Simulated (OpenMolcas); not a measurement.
# Ag⁴⁺ among point charges: CASSCF and CASPT2 levels and susceptibility, part 2 of 2

How does a field of 6 point charges split the states of Ag⁴⁺, and what χT follows?

OpenMolcas 26.06; ANO-RCC-VDZP, DKH2, active space 7 electrons in 5 orbitals (4d), orbitals: per spin and parity. Surroundings: 6 point charges of -1.7 e arranged as a trigonal antiprism (D3d), 2.09 Å from the ion, with a polar angle of 61.3° against the regular 54.74°. Earlier steps stand in the parts before.

**6. CASPT2: IPEA 0.25, imaginary shift 0.1 (closed shells correlated: 4s 4p)**

The input, a.inp:

```
>>> COPY JOB001 $Project.JobIph
&CASPT2
Multistate=10 1 2 3 4 5 6 7 8 9 10
NoMult
Frozen=8 6
IPEA=0.25
Imaginary=0.1
MaxIter=60
WThr=0.0 0.3 0.05
PrWF=0.5
NoMix
>>> COPY JOB002 $Project.JobIph
&CASPT2
Multistate=40 1 2 3 4 5 6 7 8 9 10 11 12 13 14 15 16 17 18 19 20 21 22
23 24 25 26 27 28 29 30 31 32 33 34 35 36 37 38 39 40
NoMult
Frozen=8 6
IPEA=0.25
Imaginary=0.1
MaxIter=60
WThr=0.0 0.3 0.05
PrWF=0.5
NoMix
```

The program printed:

```text
Orbital specifications:
      -----------------------

      Symmetry species                           1   2
                                                ag  au
      Frozen orbitals                            8   6
      Inactive orbitals                          1   3
      Active orbitals                            5   0
      Secondary orbitals                         7  13
      Deleted orbitals                           0   0
      Number of basis functions                 21  22
Type of calculation                        SS-CASPT2
      Fock operator                              state-specific
      IPEA shift                                 0.25
      Real shift                                 0.00
      Imaginary shift                            0.10
      The input orbitals will be transformed to quasi-canonical
Reference energy:       -5318.2062550782
      E2 (Non-variational):      -0.2452158930
      Shift correction:          -0.0000774397
      E2 (Variational):          -0.2452933327
      Total energy:           -5318.4515484109
      Residual norm:              0.0000007036
      Reference weight:           0.95960
      Contributions to the CASPT2 correlation energy
      Active & Virtual Only:         -0.0934773251
      One Inactive Excited:          -0.1106362340
      Two Inactive Excited:          -0.0411023339
Reference energy:       -5318.2062550548
      E2 (Non-variational):      -0.2452657412
      Shift correction:          -0.0000775371
      E2 (Variational):          -0.2453432783
      Total energy:           -5318.4515983330
      Residual norm:              0.0000007104
      Reference weight:           0.95957
      Contributions to the CASPT2 correlation energy
      Active & Virtual Only:         -0.0935085319
      One Inactive Excited:          -0.1106427996
      Two Inactive Excited:          -0.0411144097
::    CASPT2 Root  1     Total energy:  -5318.45154841
::    CASPT2 Root  2     Total energy:  -5318.45159833
::    CASPT2 Root  3     Total energy:  -5318.45028558
::    CASPT2 Root  4     Total energy:  -5318.43679229
::    CASPT2 Root  5     Total energy:  -5318.43677382
::    CASPT2 Root  6     Total energy:  -5318.42908354
::    CASPT2 Root  7     Total energy:  -5318.41537697
::    CASPT2 Root  8     Total energy:  -5318.37802886
::    CASPT2 Root  9     Total energy:  -5318.37795854
::    CASPT2 Root 10     Total energy:  -5318.35009555
Orbital specifications:
      -----------------------

      Symmetry species                           1   2
                                                ag  au
      Frozen orbitals                            8   6
      Inactive orbitals                          1   3
      Active orbitals                            5   0
      Secondary orbitals                         7  13
      Deleted orbitals                           0   0
      Number of basis functions                 21  22
Type of calculation                        SS-CASPT2
      Fock operator                              state-specific
      IPEA shift                                 0.25
      Real shift                                 0.00
      Imaginary shift                            0.10
      The input orbitals will be transformed to quasi-canonical
Reference energy:       -5318.1330146435
      E2 (Non-variational):      -0.2488237362
      Shift correction:          -0.0000768242
      E2 (Variational):          -0.2489005604
      Total energy:           -5318.3819152040
      Residual norm:              0.0000002936
      Reference weight:           0.95939
      Contributions to the CASPT2 correlation energy
      Active & Virtual Only:         -0.0939657130
      One Inactive Excited:          -0.1128656272
      Two Inactive Excited:          -0.0419923959
Reference energy:       -5318.1330146036
      E2 (Non-variational):      -0.2486613587
      Shift correction:          -0.0000766589
      E2 (Variational):          -0.2487380176
      Total energy:           -5318.3817526212
      Residual norm:              0.0000002999
      Reference weight:           0.95944
      Contributions to the CASPT2 correlation energy
      Active & Virtual Only:         -0.0939569958
      One Inactive Excited:          -0.1127123735
      Two Inactive Excited:          -0.0419919894
::    CASPT2 Root  1     Total energy:  -5318.38191520
::    CASPT2 Root  2     Total energy:  -5318.38175262
::    CASPT2 Root  3     Total energy:  -5318.37472894
::    CASPT2 Root  4     Total energy:  -5318.37470255
::    CASPT2 Root  5     Total energy:  -5318.37341909
::    CASPT2 Root  6     Total energy:  -5318.37304442
::    CASPT2 Root  7     Total energy:  -5318.37032479
::    CASPT2 Root  8     Total energy:  -5318.37030427
::    CASPT2 Root  9     Total energy:  -5318.36178470
::    CASPT2 Root 10     Total energy:  -5318.35964162
::    CASPT2 Root 11     Total energy:  -5318.35948252
::    CASPT2 Root 12     Total energy:  -5318.36058791
::    CASPT2 Root 13     Total energy:  -5318.35149886
::    CASPT2 Root 14     Total energy:  -5318.35152162
::    CASPT2 Root 15     Total energy:  -5318.34521173
::    CASPT2 Root 16     Total energy:  -5318.33982131
::    CASPT2 Root 17     Total energy:  -5318.34029398
::    CASPT2 Root 18     Total energy:  -5318.34018967
::    CASPT2 Root 19     Total energy:  -5318.33623802
::    CASPT2 Root 20     Total energy:  -5318.33634211
::    CASPT2 Root 21     Total energy:  -5318.33212308
::    CASPT2 Root 22     Total energy:  -5318.32577687
::    CASPT2 Root 23     Total energy:  -5318.32588582
::    CASPT2 Root 24     Total energy:  -5318.33060951
::    CASPT2 Root 25     Total energy:  -5318.33072586
::    CASPT2 Root 26     Total energy:  -5318.32032541
::    CASPT2 Root 27     Total energy:  -5318.32305218
::    CASPT2 Root 28     Total energy:  -5318.32306721
::    CASPT2 Root 29     Total energy:  -5318.28145028
::    CASPT2 Root 30     Total energy:  -5318.28031839
```

Time for this run: 2.4 s (1 thread of Arm Neoverse V2, shared host).

SS-CASPT2: lowest energy less the reference's lowest, -0.2453 hartree; reference weights 0.954 to 0.960.

Spin-free states, with their symmetry labels:

```
state  degeneracy  E (cm-1)  free-ion L (%)
   4E           2         0          F (96)
  4A2           1       283         F (100)
   4E           2      3246          F (99)
  4A1           1      4936         F (100)
  4A2           1      7944          F (97)
   2E           2     15306          G (59)
   4E           2     16149          P (95)
   2E           2     16868          G (86)
  2A2           1     17153          G (86)
  2A1           1     17235          G (87)
   2E           2     17834          G (76)
  2A1           1     19706          G (99)
  2A2           1     19969          P (73)
   2E           2     20194          H (53)
   2E           2     21961          H (58)
  4A2           1     22272          P (97)
  2A1           1     23344          H (46)
   2E           2     24434          H (57)
  2A2           1     24527          H (82)
   2E           2     25302          H (59)
  2A1           1     26216          D (55)
   2E           2     26536          D (66)
   2E           2     27597          H (72)
   2E           2     28205          D (56)
```

With spin-orbit coupling:

| E (cm-1) | Degeneracy | Label | 2S+1 | g |
| --- | --- | --- | --- | --- |
| 0 | 2 | E1/2 | 4 | 1.77 6.00 6.00 |
| 590 | 2 | E3/2 | 4 | 0.00 0.00 4.44 |
| 970 | 2 | E1/2 | 4 | 0.91 4.46 4.46 |
| 1990 | 2 | E1/2 | 4 | 1.58 3.38 3.38 |
| 2950 | 2 | E3/2 | 4 | 0.00 0.00 7.86 |
| 4480 | 2 | E1/2 | 4 | 0.29 1.17 1.17 |
| 6240 | 2 | E1/2 | 4 | 2.18 2.18 4.52 |
| 6320 | 2 | E1/2 | 4 | 1.99 1.99 3.43 |
| 6510 | 2 | E3/2 | 4 | 0.00 0.00 4.56 |
| 7800 | 2 | E3/2 | 4 | 0.00 0.00 4.22 |
| 8060 | 2 | E1/2 | 4 | 0.23 0.23 0.88 |
| 8690 | 2 | E1/2 | 4 | 1.10 2.23 2.23 |
| 11960 | 2 | E1/2 | 4 | 0.14 2.04 2.04 |
| 12640 | 2 | E3/2 | 4 | 0.00 0.00 1.32 |
| 16800 | 2 | E3/2 | 2 | 0.00 0.00 4.66 |
| 17250 | 2 | E1/2 | 4 | 0.94 2.97 2.97 |
| 17670 | 2 | E1/2 | 2 | 2.21 2.21 3.63 |
| 17900 | 2 | E3/2 | 4 | 0.00 0.00 2.20 |
| 18020 | 2 | E1/2 | 4 | 0.19 0.19 7.34 |
| 18750 | 2 | E1/2 | 2 | 1.66 1.66 3.49 |
| 19310 | 2 | E1/2 | 4 | 1.56 3.38 3.38 |
| 19480 | 2 | E3/2 | 2 | 0.00 0.00 3.95 |
| 20500 | 2 | E1/2 | 2 | 1.88 3.22 3.22 |
| 21170 | 2 | E1/2 | 2 | 0.25 0.25 6.35 |

Powder χT (cm³ K/mol): 2.36 at 2 K, 2.38 at 5 K, 2.41 at 10 K, 2.47 at 20 K, 2.65 at 50 K, 2.96 at 100 K, 3.25 at 150 K, 3.52 at 200 K, 3.76 at 250 K, 3.95 at 300 K.

**7. The methods side by side**

A. CASSCF
B. SS-CASPT2, IPEA 0.25, imaginary shift 0.1 (closed shells correlated: 4s 4p)

```
method  ground state  first state of that spin (cm-1)  first gap with spin-orbit (cm-1)  χT at 300 K
     A            4E                        4A2 53.57                             579.0         3.98
     B            4E                        4A2 282.6                             590.2         3.95
```

**8. Results**

What follows sums up all 2 parts.

| quantity | value |
| --- | --- |
| method | SS-CASPT2, IPEA 0.25, imaginary shift 0.1 (closed shells correlated: 4s 4p) |
| spin-free ground state | 4E, 2-fold in its orbital part |
| first state of the same spin within the active space | 4A2 at 283 cm⁻¹ |
| lowest level | 2-fold E1/2, g = 1.77, 6.00, 6.00 |
| next level | 590.2 cm⁻¹ |
| χT at 300 K | 3.95 cm³ K/mol |
| effective moment at 300 K | 5.62 μB |

Cost by method:

```
                                              method  time of its own steps  time with the reference
                                           A. CASSCF                  8.4 s                    8.4 s
B. SS-CASPT2, IPEA 0.25, imaginary shift 0.1, +4s 4p                  2.4 s                     11 s
```

Times are of one thread on a shared host.

What this shows: The spin-free ground state (4E) comes to 96 % from free-ion F terms and keeps the highest spin of the shell. χT at 300 K is 3.95, against 1.88 cm³ K/mol for the spin alone, so orbital moment adds to it. An active space of the d shell alone favours high spin; real ions in strong fields can be low spin. CASPT2 does not keep the components of a term degenerate, and the means are used. The field of point charges can differ much from that of real complexes. With metal d orbitals alone active, the gaps between spin states are rough; where two lie within a few thousand cm-1, their order is open. Point charges carry no covalency, so the field is a model and not that of real ligands.
